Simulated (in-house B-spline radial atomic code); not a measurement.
**Th³⁴⁺: excited configurations**

Aim: the energies of several excited configurations of Th³⁴⁺ above a reference configuration, each from its own self-consistent run.

The numbers are computed with in-house B-spline radial atomic code version 1 (Dirac-Hartree-Fock, average of configuration, Fermi nucleus, basis-set limit), except any that are marked as measured or tabulated.

### Step 1. The atom as given

| Property | Result |
| --- | --- |
| element | thorium (Z = 90) |
| charge | +34 |
| electrons | 56 |
| configuration | [Kr] 4d10 4f10 |
| Hamiltonian | Dirac-Coulomb |
| nucleus | Fermi, rms radius 5.785 fm |

Outer shells as boxes (Hund's rule):

[Kr] 4d10 4f10
```
[Kr] core
4d [↑↓][↑↓][↑↓][↑↓][↑↓]
4f [↑↓][↑↓][↑↓][↑ ][↑ ][↑ ][↑ ]
```

The boxes draw the filling by Hund's rule, which heavy ions in jj coupling don't follow; these runs average over all states of the configuration.

Settings of the run:

```ini
Z = 90
electrons = 56.0
configuration = [Kr] 4d10 4f10
hamiltonian = dirac
method = hf
spin_polarised = False
nucleus = fermi
rms_radius = 5.7848
mass_number = 232
atomic_mass = 232.038053606
speed_of_light = 137.035999084
```

This reference run was done before. Its total energy is -25919.792802 hartree, and its levels are (the highest eight at most):

| orbital | occupation | energy (eV) | <r> (bohr) |
| --- | --- | --- | --- |
| 3d5/2 | 6 | -4505.90 | 0.1437 |
| 4s1/2 | 2 | -2416.27 | 0.3247 |
| 4p1/2 | 2 | -2257.54 | 0.3224 |
| 4p3/2 | 4 | -2035.88 | 0.3529 |
| 4d3/2 | 4 | -1780.66 | 0.3467 |
| 4d5/2 | 6 | -1738.00 | 0.3558 |
| 4f5/2 | 4.28571 | -1417.11 | 0.3351 |
| 4f7/2 | 5.71429 | -1405.77 | 0.3393 |

### Step 2. [Kr] 4d9 4f10 6s1

Settings: those of step 1 with these lines changed.

```diff
@@ -2,3 +2,3 @@
 electrons = 56.0
-configuration = [Kr] 4d10 4f10
+configuration = [Kr] 4d9 4f10 6s1
 hamiltonian = dirac
```

Results of the run (chosen fields of its result record, rounded):

```text
{
  "status": "converged",
  "iterations": 9,
  "energy [hartree]": {"total": -25882.5506901, "kinetic": 31388.8708625, "nuclear": -64022.151995, "coulomb": 7146.04952585, "exact_exchange": -395.31908344},
  "breit [hartree]": {"gaunt": 38.29106, "retardation": -4.023319, "frequency_dependence": -0.8961947},
  "qed [hartree]": {"self_energy": 30.78268, "uehling": -7.424312, "wichmann_kroll": 0.3853576},
  "recoil [hartree]": 0.03571168,
  "total_with_corrections [hartree]": -25825.3997071,
  "orbitals [hartree, bohr; first row names the columns]": [
    ["name", "occ", "eps", "<r>"],
    ["1s1/2", 2.0, -4102.7305, 0.014104],
    ["2s1/2", 2.0, -802.32796, 0.058425],
    ["2p1/2", 2.0, -773.78375, 0.047508],
    ["2p3/2", 4.0, -647.37084, 0.057413],
    ["3s1/2", 2.0, -235.77423, 0.15149],
    ["3p1/2", 2.0, -222.89334, 0.14261],
    ["3p3/2", 4.0, -193.43564, 0.16016],
    ["3d3/2", 4.0, -173.10105, 0.13857],
    ["3d5/2", 6.0, -167.0933, 0.14381],
    ["4s1/2", 2.0, -89.929664, 0.32365],
    ["4p1/2", 2.0, -84.058404, 0.32138],
    ["4p3/2", 4.0, -75.848456, 0.35161],
    ["4d3/2", 3.6, -66.563891, 0.34471],
    ["4d5/2", 5.4, -64.98029, 0.3537],
    ["4f5/2", 4.2857, -53.198898, 0.33241],
    ["4f7/2", 5.7143, -52.776141, 0.33647],
    ["6s1/2", 1.0, -27.14403, 0.97694]
  ],
  "sum_r [bohr^k]": {"-1": 711.4809, "1": 13.28735, "2": 5.126984},
  "energy_minus_base [hartree]": 37.2421124,
  "energy_minus_base_with_corrections [hartree]": 37.2239776
}
```

It took 1.3 s on 1 thread, shared host.

energy_minus_base is the energy less that of the reference run.

### Step 3. Run with [Kr] 4d9 4f10 6f1

Settings: those of step 2 with these lines changed.

```diff
@@ -2,3 +2,3 @@
 electrons = 56.0
-configuration = [Kr] 4d9 4f10 6s1
+configuration = [Kr] 4d9 4f10 6f1
 hamiltonian = dirac
```

From the record:

```text
{
  "status": "converged",
  "iterations": 9,
  "energy [hartree]": {"total": -25875.2738301, "kinetic": 31376.7709833, "nuclear": -63995.4166446, "coulomb": 7138.5954757, "exact_exchange": -395.223644455},
  "breit [hartree]": {"gaunt": 38.27311, "retardation": -4.021478, "frequency_dependence": -0.8965095},
  "qed [hartree]": {"self_energy": 30.76233, "uehling": -7.419427, "wichmann_kroll": 0.3851176},
  "recoil [hartree]": 0.03568202,
  "total_with_corrections [hartree]": -25818.1550122,
  "orbitals [hartree, bohr; first row names the columns]": [
    ["name", "occ", "eps", "<r>"],
    ["1s1/2", 2.0, -4102.9458, 0.014104],
    ["2s1/2", 2.0, -802.48164, 0.058425],
    ["2p1/2", 2.0, -773.95542, 0.047506],
    ["2p3/2", 4.0, -647.53275, 0.057411],
    ["3s1/2", 2.0, -235.88886, 0.1515],
    ["3p1/2", 2.0, -223.01941, 0.1426],
    ["3p3/2", 4.0, -193.56013, 0.16015],
    ["3d3/2", 4.0, -173.23099, 0.13857],
    ["3d5/2", 6.0, -167.22218, 0.14381],
    ["4s1/2", 2.0, -90.039384, 0.32372],
    ["4p1/2", 2.0, -84.180551, 0.32139],
    ["4p3/2", 4.0, -75.970972, 0.3516],
    ["4d3/2", 3.6, -66.689771, 0.34471],
    ["4d5/2", 5.4, -65.106016, 0.35369],
    ["4f5/2", 4.2857, -53.326026, 0.33237],
    ["4f7/2", 5.7143, -52.903304, 0.33642],
    ["6f5/2", 0.42857, -19.9086, 1.151],
    ["6f7/2", 0.57143, -19.835754, 1.1559]
  ],
  "sum_r [bohr^k]": {"-1": 711.1838, "1": 13.46383, "2": 5.57382},
  "energy_minus_base [hartree]": 44.5189724,
  "energy_minus_base_with_corrections [hartree]": 44.4686724
}
```

Wall time 1.5 s (1 thread, shared host).

### Step 4. Configuration [Kr] 4d9 4f10 8g1

Settings: those of step 3 with these lines changed.

```diff
@@ -2,3 +2,3 @@
 electrons = 56.0
-configuration = [Kr] 4d9 4f10 6f1
+configuration = [Kr] 4d9 4f10 8g1
 hamiltonian = dirac
```

From the record:

```text
{
  "status": "converged",
  "iterations": 9,
  "energy [hartree]": {"total": -25865.3409995, "kinetic": 31366.9429138, "nuclear": -63948.6554483, "coulomb": 7111.48108752, "exact_exchange": -395.109552461},
  "breit [hartree]": {"gaunt": 38.2699, "retardation": -4.020694, "frequency_dependence": -0.8965887},
  "qed [hartree]": {"self_energy": 30.76288, "uehling": -7.419517, "wichmann_kroll": 0.3851223},
  "recoil [hartree]": 0.03567761,
  "total_with_corrections [hartree]": -25808.2242224,
  "orbitals [hartree, bohr; first row names the columns]": [
    ["name", "occ", "eps", "<r>"],
    ["1s1/2", 2.0, -4103.4678, 0.014104],
    ["2s1/2", 2.0, -803.00979, 0.058425],
    ["2p1/2", 2.0, -774.48228, 0.047506],
    ["2p3/2", 4.0, -648.06077, 0.057411],
    ["3s1/2", 2.0, -236.40503, 0.15149],
    ["3p1/2", 2.0, -223.53707, 0.14259],
    ["3p3/2", 4.0, -194.07246, 0.16014],
    ["3d3/2", 4.0, -173.7484, 0.13855],
    ["3d5/2", 6.0, -167.73844, 0.14379],
    ["4s1/2", 2.0, -90.504347, 0.32362],
    ["4p1/2", 2.0, -84.646096, 0.32127],
    ["4p3/2", 4.0, -76.428926, 0.35145],
    ["4d3/2", 3.6, -67.149767, 0.34451],
    ["4d5/2", 5.4, -65.563943, 0.35348],
    ["4f5/2", 4.2857, -53.789643, 0.33211],
    ["4f7/2", 5.7143, -53.365886, 0.33616],
    ["8g7/2", 0.44444, -9.9366553, 2.3441],
    ["8g9/2", 0.55556, -9.9290553, 2.3465]
  ],
  "sum_r [bohr^k]": {"-1": 710.6642, "1": 14.64962, "2": 10.30343},
  "energy_minus_base [hartree]": 54.451803,
  "energy_minus_base_with_corrections [hartree]": 54.3994623
}
```

Run time: 1.8 s. Hardware: 1 thread, shared host.

### Step 5. [Kr] 4d10 4f9 8p1

Settings: those of step 4 with these lines changed.

```diff
@@ -2,3 +2,3 @@
 electrons = 56.0
-configuration = [Kr] 4d9 4f10 8g1
+configuration = [Kr] 4d10 4f9 8p1
 hamiltonian = dirac
```

From the record:

```text
{
  "status": "converged",
  "iterations": 9,
  "energy [hartree]": {"total": -25880.7075738, "kinetic": 31384.8302818, "nuclear": -63984.2554147, "coulomb": 7115.323926, "exact_exchange": -396.606366942},
  "breit [hartree]": {"gaunt": 38.33087, "retardation": -4.02985, "frequency_dependence": -0.8972053},
  "qed [hartree]": {"self_energy": 30.76434, "uehling": -7.419236, "wichmann_kroll": 0.3851095},
  "recoil [hartree]": 0.03569401,
  "total_with_corrections [hartree]": -25823.5378528,
  "orbitals [hartree, bohr; first row names the columns]": [
    ["name", "occ", "eps", "<r>"],
    ["1s1/2", 2.0, -4103.0716, 0.014104],
    ["2s1/2", 2.0, -802.73879, 0.058433],
    ["2p1/2", 2.0, -774.17752, 0.047514],
    ["2p3/2", 4.0, -647.79235, 0.057422],
    ["3s1/2", 2.0, -236.41083, 0.15153],
    ["3p1/2", 2.0, -223.52292, 0.14264],
    ["3p3/2", 4.0, -194.08017, 0.16018],
    ["3d3/2", 4.0, -173.72139, 0.13844],
    ["3d5/2", 6.0, -167.72142, 0.14366],
    ["4s1/2", 2.0, -90.570713, 0.32351],
    ["4p1/2", 2.0, -84.733136, 0.32115],
    ["4p3/2", 4.0, -76.503192, 0.35125],
    ["4d3/2", 4.0, -67.117323, 0.34455],
    ["4d5/2", 6.0, -65.527454, 0.35354],
    ["4f5/2", 3.8571, -53.86137, 0.33175],
    ["4f7/2", 5.1429, -53.435896, 0.33579],
    ["8p1/2", 0.33333, -12.935988, 2.0093],
    ["8p3/2", 0.66667, -12.467806, 2.0855]
  ],
  "sum_r [bohr^k]": {"-1": 711.0597, "1": 14.375, "2": 8.799579},
  "energy_minus_base [hartree]": 39.0852286,
  "energy_minus_base_with_corrections [hartree]": 39.0858318
}
```

Wall time 1.4 s (1 thread, shared host).

### Step 6. Run with [Kr] 4d10 4f9 8f1

Settings: those of step 5 with these lines changed.

```diff
@@ -2,3 +2,3 @@
 electrons = 56.0
-configuration = [Kr] 4d10 4f9 8p1
+configuration = [Kr] 4d10 4f9 8f1
 hamiltonian = dirac
```

From the record:

```text
{
  "status": "converged",
  "iterations": 9,
  "energy [hartree]": {"total": -25878.8029298, "kinetic": 31382.1968545, "nuclear": -63977.6283333, "coulomb": 7113.22278631, "exact_exchange": -396.594237301},
  "breit [hartree]": {"gaunt": 38.32315, "retardation": -4.028748, "frequency_dependence": -0.8968183},
  "qed [hartree]": {"self_energy": 30.76327, "uehling": -7.419153, "wichmann_kroll": 0.3851037},
  "recoil [hartree]": 0.03568944,
  "total_with_corrections [hartree]": -25821.6404324,
  "orbitals [hartree, bohr; first row names the columns]": [
    ["name", "occ", "eps", "<r>"],
    ["1s1/2", 2.0, -4103.1391, 0.014104],
    ["2s1/2", 2.0, -802.78564, 0.058432],
    ["2p1/2", 2.0, -774.22775, 0.047513],
    ["2p3/2", 4.0, -647.83892, 0.057422],
    ["3s1/2", 2.0, -236.44386, 0.15153],
    ["3p1/2", 2.0, -223.55614, 0.14264],
    ["3p3/2", 4.0, -194.11301, 0.16019],
    ["3d3/2", 4.0, -173.75634, 0.13844],
    ["3d5/2", 6.0, -167.756, 0.14366],
    ["4s1/2", 2.0, -90.605125, 0.32353],
    ["4p1/2", 2.0, -84.767205, 0.32117],
    ["4p3/2", 4.0, -76.538019, 0.35127],
    ["4d3/2", 4.0, -67.153458, 0.34456],
    ["4d5/2", 6.0, -65.563704, 0.35355],
    ["4f5/2", 3.8571, -53.897325, 0.33176],
    ["4f7/2", 5.1429, -53.471937, 0.3358],
    ["8f5/2", 0.42857, -10.735672, 2.2765],
    ["8f7/2", 0.57143, -10.706991, 2.2832]
  ],
  "sum_r [bohr^k]": {"-1": 710.9861, "1": 14.59555, "2": 9.925715},
  "energy_minus_base [hartree]": 40.9898727,
  "energy_minus_base_with_corrections [hartree]": 40.9832522
}
```

Run time: 1.5 s. Hardware: 1 thread, shared host.

### Step 7. The excitation energies

| net move | configuration | energy above the reference (eV) | with Breit, QED, recoil (eV) | largest <r> (bohr) |
| --- | --- | --- | --- | --- |
| 4d → 6s | [Kr] 4d9 4f10 6s1 | 1013.41 | 1012.92 | 0.977 |
| 4f → 8p | [Kr] 4d10 4f9 8p1 | 1063.56 | 1063.58 | 2.09 |
| 4f → 8f | [Kr] 4d10 4f9 8f1 | 1115.39 | 1115.21 | 2.28 |
| 4d → 6f | [Kr] 4d9 4f10 6f1 | 1211.42 | 1210.05 | 1.16 |
| 4d → 8g | [Kr] 4d9 4f10 8g1 | 1481.71 | 1480.28 | 2.35 |

Quantum defects of the promoted electron, δ = n − ζ/√(−2ε) with ζ = 35 and ε its orbital energy in hartree:

| promotion | δ |
| --- | --- |
| 4d → 6s | 1.250 |
| 4f → 8p | 1.034 |
| 4f → 8f | 0.441 |
| 4d → 6f | 0.448 |
| 4d → 8g | 0.147 |

**Reading.** The energies run from 1013.41 eV (4d → 6s) to 1481.71 eV (4d → 8g). 1 of them lies more than 2 % above the ionisation threshold that Koopmans' theorem gives (1405.77 eV), where such states can decay by emitting an electron. Two partly filled shells share a symmetry and can mix in the average, which may lower the energy, for: 4f → 8f; 4d → 6f. These are averages over configurations, without correlation, not spectroscopic levels.
